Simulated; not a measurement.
# Ga3Ni2: one candidate structure, part 2 of 2

Aim: relax Ga3Ni2 from this start, structure listed in a database for this formula (P-3m1, No. 164), and see where it ends.

DFT PBE, scalar-relativistic, plane waves, PAW. Earlier steps stand in the parts before.

## (4) Full relaxation

The input, input.yaml:

```yaml
crystal:
  lattice:
    - [4.0892828446, 0.0, 0.0]
    - [-2.0446414223, 3.5414228267, 0.0]
    - [0.0, 0.0, 4.8862408535]
  atoms:
    - { symbol: Ga, position: [0.6666666667, 0.3333333333, 0.3595919468] }
    - { symbol: Ga, position: [0.3333333333, 0.6666666667, 0.6404080532] }
    - { symbol: Ga, position: [0.0, 0.0, 0.0] }
    - { symbol: Ni, position: [0.6666666667, 0.3333333333, 0.8584021062] }
    - { symbol: Ni, position: [0.3333333333, 0.6666666667, 0.1415978938] }
basis:
  ecutwfc: 420
kpoints:
  mp_grid: { grid: [12, 12, 8] }
hamiltonian:
  xc: pbe
scf:
  occupations: { method: gaussian, width: 0.1 }
output:
  forces: true
  stress: true
  eigenvalues: true
relax:
  adjacent_minimum: "off"
  f_tol: 0.01
  max_steps: 80
  cell: { stress_tol: 0.05 }
```

Run with:

```bash
$ dft run input.yaml --threads 1 --pin off --max-ram 2560MiB --backend cpu --events-out ev --progress --plain --runs-dir out
```

What it wrote, shortened:

```text
Warning: RAYON_NUM_THREADS=1 ignored (pool sized by the plan → 1); use --threads N
[...]
Pseudopotentials: kind: paw
Pseudopotential: Ga, paw, valence charge 13, recommended cutoff 420 eV (normal), Ga.paw
Pseudopotential: Ni, paw, valence charge 18, recommended cutoff 420 eV (normal), Ni.paw
Functional definition: PBE
[...]
Crystal: 5 atoms, lattice volume = 70.762 Å³
Basis set: ecut = 420 eV, 1385 PW (Γ), exchange–correlation on 60×60×72 points (8 copies of the dense FFT grid, shifted against one another)
Bands: 45, of which v1, the nominal top of the filled ones, is band 38 counted from 1 (37 counted from 0)
Symmetry: 12 space group operations
Space group: P-3m1 (ITA 164), of the structure as read, at distance tolerance 4.1e-5 Å
k-points: 131 of 1152
[...]
SCF iter   1: F=—  HF=-23030.530094 eV  |F-HF|=—  |Δ(HF+E_count)|=         —  Δρ=2.29e-3  dr2=3.53e-3  ethr=1.77e-3  ⟨swp⟩=6.1  Hψ=21007  notcnv=0  defer=14
[...]
        0.000000      -0.000000       0.044693
  P = ⅓ Tr σ = 0.0222 GPa (0.222 kbar)
--- Band table (eV; the first three rows and the last of 131) ---
[...]
--- Relaxed structure (3 steps of the walk, 3 accepted, 1 SCFs on fresh bases) ---
  F+E_penalty+E_count = -23030.53198505 eV   max|allowed force component| = 6.399e-3 eV/Å   (the final SCF, on the basis selected at the relaxed cell)
  cell:  # Å, volume = 70.7707 Å³
    - [4.0771212400254955, 4.569818415642272e-33, 1.6385089718231093e-18]
    - [-2.0385606200127477, 3.530890568171191, -4.096272429557778e-19]
    - [1.957837053874132e-18, 5.651788750418241e-19, 4.9160446625139445]
  atoms:
    - { symbol: Ga, position: [0.6666666666666667, 0.33333333333333337, 0.3603562381615724] }
    - { symbol: Ga, position: [0.33333333333333337, 0.6666666666666667, 0.6396437618384277] }
    - { symbol: Ga, position: [-3.950838306308405e-35, 3.795476204901234e-36, -4.636507688359277e-69] }
    - { symbol: Ni, position: [0.6666666666666667, 0.33333333333333337, 0.8589421229927656] }
    - { symbol: Ni, position: [0.33333333333333337, 0.6666666666666667, 0.1410578770072345] }
```

Run time: 99 s. Hardware: 1 thread of Arm Neoverse V2, shared host; peak memory 0.57 GiB.

Step by step:

```
step  E - E(step 1) (eV/cell)  largest force component (eV/Å)  pressure (GPa)  volume (Å³)
   1                   0.0000                          0.0319            0.14        70.76
   2                  -0.0023                          0.0077            0.05        70.78
   3                  -0.0029                          0.0064            0.02        70.77
   4                  -0.0029                          0.0064            0.02        70.77
```

Step 1 is the start. Step 4 repeats the geometry before it on a plane-wave basis chosen anew for that cell, so its energy need not be comparable with the rows above.

|  | before | after | change |
| --- | --- | --- | --- |
| a (Å) | 4.089 | 4.077 | -0.3 % |
| b (Å) | 4.089 | 4.077 | -0.3 % |
| c (Å) | 4.886 | 4.916 | +0.6 % |
| volume (Å³/atom) | 14.15 | 14.15 | 0.0 % |
| shortest distance (Å) | 2.437 | 2.451 | +0.6 % |
| space group (0.01 Å) | P-3m1 | P-3m1 | same |

The run keeps the 12 symmetry operations of the start, so it could not have lowered the symmetry.

## (5) Changing settings: basis.precision f64, hubbard.sites [{species: Ni, l: d, u_eff: 2.0}], hubbard.double_counting fll, eigensolver.kind davidson, mixing.algorithm anderson, mixing.beta 0.2, mixing.ndim 4

input.yaml: that of step 4 with these lines changed.

```diff
@@ -13,2 +13,3 @@
   ecutwfc: 420
+  precision: f64
 kpoints:
@@ -17,8 +18,11 @@
   xc: pbe
+  hubbard: { sites: [{ species: Ni, l: d, u_eff: 2.0 }], double_counting: fll }
 scf:
   occupations: { method: gaussian, width: 0.1 }
+  eigensolver: { kind: davidson }
+  mixing: { algorithm: anderson, beta: 0.2, ndim: 4 }
 output:
   forces: true
+  eigenvalues: true
   stress: true
-  eigenvalues: true
 relax:
```

Run with:

```bash
$ dft run input.yaml --threads 1 --pin off --max-ram 2560MiB --backend cpu --events-out ev --progress --plain --runs-dir out
```

What it wrote, shortened:

```text
Warning: RAYON_NUM_THREADS=1 ignored (pool sized by the plan → 1); use --threads N
Ga: projections on atomic orbitals take those of the free atom [Ar] 3d10 4s2 4p1, of charge +0.00 (hamiltonian.pseudopotentials.projection_atoms); the dataset's partial waves leave at most 1.1e-6 of an orbital's norm unspanned inside its sphere
Ni: projections on atomic orbitals take those of the free atom [Ne] 3s2 3p6 3d8 4s2, of charge +0.00 (hamiltonian.pseudopotentials.projection_atoms); the dataset's partial waves leave at most 1.6e-6 of an orbital's norm unspanned inside its sphere
[...]
Pseudopotentials: kind: paw
Pseudopotential: Ga, paw, valence charge 13, recommended cutoff 420 eV (normal), Ga.paw
Pseudopotential: Ni, paw, valence charge 18, recommended cutoff 420 eV (normal), Ni.paw
Functional definition: PBE
[...]
  P = ⅓ Tr σ = 0.0055 GPa (0.055 kbar)
--- Band table (eV; the first three rows and the last of 131) ---
[...]
Occupation matrices written to <dir>
--- Relaxed structure (4 steps of the walk, 4 accepted, 1 SCFs on fresh bases) ---
  F+E_penalty+E_count = -23028.62788457 eV   max|allowed force component| = 3.371e-3 eV/Å   (the final SCF, on the basis selected at the relaxed cell)
  cell:  # Å, volume = 70.5768 Å³
    - [4.0704266351616845, 9.647394433022573e-33, 1.0668244893738269e-18]
    - [-2.0352133175808422, 3.5250928702908313, -2.667061223434604e-19]
    - [1.2747373076343077e-18, 3.6798496385435244e-19, 4.918715480564222]
  atoms:
    - { symbol: Ga, position: [0.6666666666666666, 0.33333333333333326, 0.35949386140328643] }
    - { symbol: Ga, position: [0.33333333333333326, 0.6666666666666665, 0.6405061385967138] }
    - { symbol: Ga, position: [6.479230803361457e-35, 2.028030569186032e-35, -4.4377762169005386e-21] }
    - { symbol: Ni, position: [0.6666666666666666, 0.33333333333333326, 0.8576038086622002] }
    - { symbol: Ni, position: [0.33333333333333326, 0.6666666666666665, 0.1423961913378] }
```

Run time: 3.9 min. Hardware: 1 thread of Arm Neoverse V2, shared host; peak memory 0.79 GiB.

| run | ending | energy change | pressure (GPa) | gap (eV) | force (eV/Å) | cycles | time |
| --- | --- | --- | --- | --- | --- | --- | --- |
| step 4 | converged | 0 | 0.0 | 0.00 | 0.01 | - | 99 s |
| variant | converged | +380.8 meV/atom (U changed: no physical gain or loss) | 0.0 | 0.00 | 0.00 | - | 3.9 min |

Changing the arithmetic precision, Hubbard U, solver and mixing moves the energy by +380.8 meV/atom, and the final volume goes from 70.77 to 70.58 Å³. The U term adds an energy of its own, so the shift says nothing about which run is better. Cost: 3.9 min against 99 s.

## (6) Results

The summary covers parts 1 to 2. Changes of volume or cell count from the first structure of part 1.

Formation energies count from the elements, computed with the same settings in runs not shown here.

| quantity | value |
| --- | --- |
| cell | a = 4.077 Å, b = 4.077 Å, c = 4.916 Å, α = 90.00°, β = 90.00°, γ = 120.00° |
| space group | P-3m1 (No. 164) |
| volume | 14.15 Å³/atom |
| gap on the mesh | none (metal) |
| formation energy from the elements | -0.405 eV/atom |

The space group stayed P-3m1, and from the first guess the volume went from 13.56 to 14.15 Å³/atom. With -0.41 eV/atom it lies under the elements, which doesn't yet make it stable against other compounds of them. A spin-polarised run here lost its starting moments, which speaks against magnetism, though one start doesn't rule it out.
